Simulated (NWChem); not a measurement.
# CH3I (methyl iodide) at SVWN5/def2-SVPD (core potential)

What is the vertical electron affinity of CH3I (methyl iodide) at SVWN5/def2-SVPD (core potential)? 

Program for the calculation: NWChem 7.3.0.

3 further runs of the same task are left out: 3 set aside as unsound or not needed. Runs told in other sessions of the task aren't counted.

**Experimental background.**

From NIST CCCBDB, for the gas: dipole moment 1.62 D.

The runs below are set against these values where they give the same quantity.

## 1. The structure to begin with

The species is CH3I (5 atoms), meant as a singlet with charge 0. SMILES: `CI`. Geometry: relaxed at PBE0-D4/def2-TZVP.

Bond lengths: C1–I2 2.129 Å, C1–H3 1.086 Å, C1–H4 1.086 Å, C1–H5 1.086 Å. Angles: I2–C1–H3 107.7°, I2–C1–H4 107.7°, I2–C1–H5 107.7°, H3–C1–H4 111.2°, H3–C1–H5 111.2°, H4–C1–H5 111.2°.

## 2. Energy and gradient at SVWN5/def2-SVPD (core potential)

nw.nw

```
start nw
title "CH3I"
memory stack 880 mb heap 220 mb global 1100 mb
geometry noautosym nocenter noautoz
 C    -0.044100   -0.162730    0.153180
 I     0.368060    1.358130   -1.278460
 H     0.760650   -0.889590    0.103440
 H    -0.088230    0.307420    1.130650
 H    -0.996380   -0.613220   -0.108810
end
basis spherical bse
 * library def2-SVPD
end
ecp bse
 I library def2-SVPD
end
dft
 xc slater vwn_5
 grid xfine
 convergence energy 1e-08
 iterations 100
 mulliken
end
task dft gradient
```

Run with:

```sh
nwchem nw.nw > nw.out
```

What it wrote:

```text
Northwest Computational Chemistry Package (NWChem) 7.3.0
             --------------------------------------------------------

           Job information
           ---------------

    nwchem branch   = 7.3.0
    use scalapack   = T
    input           = nw.nw
    prefix          = nw.
    data base       = ./nw.db
    status          = startup
    nproc           =        1

           Memory information
           ------------------

    heap     =     28835838 doubles =      220.0 Mbytes
    stack    =    115343355 doubles =      880.0 Mbytes
    global   =    144179200 doubles =     1100.0 Mbytes (distinct from heap & stack)
    total    =    288358393 doubles =     2200.0 Mbytes
    verify   = yes
    hardfail = no

           Directory information
           ---------------------

  0 permanent = .
  0 scratch   = .

                                NWChem Input Module
                                -------------------

                                       CH3I
                                       ----

 Scaling coordinates for geometry "geometry" by  1.889725989
 (inverse scale =  0.529177249)

                             Geometry "geometry" -> ""
                             -------------------------

 Output coordinates in angstroms (scale by  1.889725989 to convert to a.u.)

  No.       Tag          Charge          X              Y              Z
 ---- ---------------- ---------- -------------- -------------- --------------
    1 C                    6.0000    -0.04410000    -0.16273000     0.15318000
    2 I                   53.0000     0.36806000     1.35813000    -1.27846000
    3 H                    1.0000     0.76065000    -0.88959000     0.10344000
    4 H                    1.0000    -0.08823000     0.30742000     1.13065000
    5 H                    1.0000    -0.99638000    -0.61322000    -0.10881000

      Atomic Mass
      -----------

      C                 12.000000
      I                126.900400
      H                  1.007825

 Effective nuclear repulsion energy (a.u.)     120.2445165113

            Nuclear Dipole moment (a.u.)
            ----------------------------
        X                 Y               Z
 ---------------- ---------------- ----------------
    35.7510078821   131.9201083039  -124.1814914081

            XYZ format geometry
            -------------------
     5
 geometry
 C                    -0.04410000    -0.16273000     0.15318000
 I                     0.36806000     1.35813000    -1.27846000
 H                     0.76065000    -0.88959000     0.10344000
 H                    -0.08823000     0.30742000     1.13065000
 H                    -0.99638000    -0.61322000    -0.10881000

 ==============================================================================
                                internuclear distances
 ------------------------------------------------------------------------------
       center one      |      center two      | atomic units |  angstroms
 ------------------------------------------------------------------------------
    2 I                |   1 C                |     4.02316  |     2.12896
    3 H                |   1 C                |     2.05139  |     1.08555
    4 H                |   1 C                |     2.05141  |     1.08556
    5 H                |   1 C                |     2.05139  |     1.08555
 ------------------------------------------------------------------------------
                         number of included internuclear distances:          4
 ==============================================================================

 ==============================================================================
                                 internuclear angles
 ------------------------------------------------------------------------------
        center 1       |       center 2       |       center 3       |  degrees
 ------------------------------------------------------------------------------
    2 I                |   1 C                |   3 H                |   107.70
    2 I                |   1 C                |   4 H                |   107.70
    2 I                |   1 C                |   5 H                |   107.70
    3 H                |   1 C                |   4 H                |   111.19
    3 H                |   1 C                |   5 H                |   111.19
    4 H                |   1 C                |   5 H                |   111.19
 ------------------------------------------------------------------------------
                            number of included internuclear angles:          6
 ==============================================================================

 Summary of "ao basis" -> "" (spherical)
 ------------------------------------------------------------------------------
       Tag                 Description            Shells   Functions and Types
 ---------------- ------------------------------  ------  ---------------------
 *                         def2-SVPD                  on all atoms

                 ECP       "ecp basis" -> "" (cartesian)
                -----
  [basis functions not shown]

                                 NWChem DFT Module
                                 -----------------

                                       CH3I

                      Basis "ao basis" -> "ao basis" (spherical)
                      -----
  [basis functions not shown]

[... 18 lines left out ...]
  convergence criterion.
[... 1 line left out ...]
  convergence criterion.
[... 15 lines left out ...]
          Convergence on energy requested:  1.00D-08
          Convergence on density requested:  1.00D-05
          Convergence on gradient requested:  5.00D-04
[... 18 lines left out ...]
          Spatial weights used:  Erf1
[... 1 line left out ...]
          Convergence Information
[... 1 line left out ...]
          Convergence aids based upon iterative change in
          total energy or number of iterations.
[... 58 lines left out ...]
   convergence    iter        energy       DeltaE   RMS-Dens  Diis-err    time
[... 13 lines left out ...]
         Total DFT energy =     -336.777786650227
      One electron energy =     -693.627777461722
           Coulomb energy =      322.922860355917
    Exchange-Corr. energy =      -27.895786933089
 Nuclear repulsion energy =       61.822917388668
[... 5 lines left out ...]
                       DFT Final Molecular Orbital Analysis
[... 572 lines left out ...]
     ---------------------------------------------
      Total Density - Mulliken Population Analysis
     ---------------------------------------------

    Atom       Charge   Shell Charges
 -----------   ------   -------------------------------------------------------
    1 C    6     6.22   1.98  0.92  0.05  0.03  2.11  1.00  0.02  0.10
    2 I   25    24.93   0.22  1.83  1.41  0.46  0.02  3.11  2.93  2.63  2.16  0.08  9.77  0.28  0.01
    3 H    1     0.95   0.71  0.16  0.02  0.06
    4 H    1     0.95   0.71  0.16  0.02  0.06
    5 H    1     0.95   0.71  0.16  0.02  0.06

     -------------------------------------------
      Total Density - Lowdin Population Analysis
     -------------------------------------------

    Atom       Charge   Shell Charges
 -----------   ------   -------------------------------------------------------
    1 C    6     6.29   1.96  0.50  0.23  0.12  1.82  1.12  0.04  0.50
    2 I   25    24.49   0.74  1.25  0.95  0.57  0.18  3.18  2.77  2.42  2.03  0.23  9.45  0.59  0.15
    3 H    1     1.07   0.56  0.18  0.06  0.27
    4 H    1     1.07   0.56  0.18  0.06  0.27
    5 H    1     1.07   0.56  0.18  0.06  0.27

 center of mass
 --------------
 x =   0.61051271 y =   2.25277278 z =  -2.12062211

 moments of inertia (a.u.)
 ------------------
         229.431538853542         -31.306424680790          29.469917296916
         -31.306424680790         122.395849273576         108.743139876821
          29.469917296916         108.743139876821         135.551795330653

     Multipole analysis of the density
     ---------------------------------

     L   x y z        total         alpha         beta         nuclear
     -   - - -        -----         -----         ----         -------
     0   0 0 0      0.000000    -17.000000    -17.000000     34.000000

     1   1 0 0     -0.126353     -8.201225     -8.201225     16.276097
[... 8 lines of this table left out ...]
     2   0 0 2    -25.969960    -88.518691    -88.518691    151.067422

            General Information
            -------------------
          SCF calculation type: DFT
          Wavefunction type:  closed shell.
          No. of atoms     :     5
          No. of electrons :    34
           Alpha electrons :    17
            Beta electrons :    17
          Charge           :     0
          Spin multiplicity:     1
          Use of symmetry is: off; symmetry adaption is: off
          Maximum number of iterations: 100
          AO basis - number of functions:    79
                     number of shells:    33
          Convergence on energy requested:  1.00D-08
          Convergence on density requested:  1.00D-05
          Convergence on gradient requested:  5.00D-04

              XC Information
              --------------
                        Slater Exchange Functional  1.000 local
                      VWN V Correlation Functional  1.000 local

             Grid Information
             ----------------
          Grid used for XC integration:  xfine
          Radial quadrature: Mura-Knowles
          Angular quadrature: Lebedev.
          Tag              B.-S. Rad. Rad. Pts. Rad. Cut. Ang. Pts.
          ---              ---------- --------- --------- ---------
          C                   0.70      100          12.0      1454
          I                   1.40      205          11.0      1454
          H                   0.35      100          12.0      1202
          Grid pruning is: on
          Number of quadrature shells:   605
          Spatial weights used:  Erf1

          Convergence Information
          -----------------------
          Convergence aids based upon iterative change in
          total energy or number of iterations.
          Levelshifting, if invoked, occurs when the
          HOMO/LUMO gap drops below (HL_TOL):  1.00D-02
          DIIS, if invoked, will attempt to extrapolate
          using up to (NFOCK): 10 stored Fock matrices.

                    Damping( 0%)  Levelshifting(0.5)       DIIS
                  --------------- ------------------- ---------------
          dE  on:    start            ASAP                start
          dE off:    2 iters        100 iters           100 iters

      Screening Tolerance Information
      -------------------------------
          Density screening/tol_rho:  1.00D-11
          AO Gaussian exp screening on grid/accAOfunc:  18
          CD Gaussian exp screening on grid/accCDfunc:  20
          XC Gaussian exp screening on grid/accXCfunc:  20
          Schwarz screening/accCoul:  1.00D-09

                            NWChem DFT Gradient Module
                            --------------------------

                                       CH3I

  charge          =   0.00
  wavefunction    = closed shell

                         DFT ENERGY GRADIENTS

    atom               coordinates                        gradient
                 x          y          z           x          y          z
   1 C      -0.083337  -0.307515   0.289468   -0.001988  -0.007337   0.006898
   2 I       0.695533   2.566494  -2.415939   -0.000480  -0.001771   0.001667
   3 H       1.437420  -1.681081   0.195473   -0.008969   0.008571   0.000206
   4 H      -0.166731   0.580940   2.136619    0.000599  -0.004920  -0.011370
   5 H      -1.882885  -1.158818  -0.205621    0.010838   0.005456   0.002599

                 ----------------------------------------
                 |  Time  |  1-e(secs)   |  2-e(secs)   |
                 ----------------------------------------
                 |  CPU   |       0.04   |       4.81   |
                 ----------------------------------------
                 |  WALL  |       0.04   |       4.81   |
                 ----------------------------------------

 Task  times  cpu:       31.2s     wall:       31.2s
 Total times  cpu:       31.3s     wall:       31.3s
```

Wall time 32 s (1 thread of Intel Xeon Platinum 8259CL at 2.50GHz (Skylake/Cascade Lake), shared host); peak memory 0.14 GiB.

[end of part 1 of 2]
